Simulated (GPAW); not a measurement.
CoW3:

```
CELL_PARAMETERS angstrom
3.90735 0.00000 0.00000
0.00000 3.90735 0.00000
0.00000 0.00000 3.90735
ATOMIC_POSITIONS crystal
W 0.50000 0.50000 0.00000
W 0.50000 0.00000 0.50000
W 0.00000 0.50000 0.50000
Co 0.00000 0.00000 0.00000
```

The cell comes from a database or a generator and needn't be the stable form of this composition.

- Program: GPAW 26.7.0
- Task: relaxation of cell and atoms
- Functional: PBEsol
- Dispersion: D3(BJ)
- Potentials or basis: PAW data sets generated in the run's folder for this functional
- Cutoff: 600 eV
- Basis: pw
- k mesh: 5 × 5 × 5
- Occupations: fermi-dirac, width 0.05 eV
- Spin: collinear spin, ferromagnetic start
- Starting moments: [0.0, 0.0, 0.0, 2.0] μB

At the start: pressure -17.0 GPa; volume 14.91 Å³/atom.

Q: How do energy, volume and symmetry change on relaxing?

A: Over 4 steps the energy falls by 48.9 meV/atom and the volume is 14.01 Å³/atom (-6.1 %); space group Pm-3m (No. 221, to 0.05 Å); moment 0.83 μB per cell.

Step by step:
| step | energy change (eV) | largest force (eV/Å) | pressure (GPa) | volume (Å³) |
| --- | --- | --- | --- | --- |
| 1 | 0.0000 | 0.0000 | -17.03 | 59.66 |
| 2 | -0.0917 | 0.0000 | -12.94 | 58.65 |
| 3 | -0.1938 | 0.0000 | 1.31 | 55.78 |
| 4 | -0.1955 | 0.0000 | -0.07 | 56.03 |

Final structure:
```
W Co
1.0
     3.82655    0.00000    0.00000
     0.00000    3.82655    0.00000
     0.00000    0.00000    3.82655
W Co
3 1
Direct
  0.50000 0.50000 0.00000
  0.50000 0.00000 0.50000
  0.00000 0.50000 0.50000
  0.00000 0.00000 0.00000
```

Caveat: each step starts from the last one's moments, so a moment once lost doesn't come back; the real-space grid changes only in steps as the cell moves; pairwise dispersion overbinds metals, which lowers pressure and volume.

The PBEsol+D3(BJ) cell relaxation behind this (4 atoms in its input) took 3.9 min of wall time on one thread of Arm Neoverse V1. The host was shared with other jobs, which can slow a run.
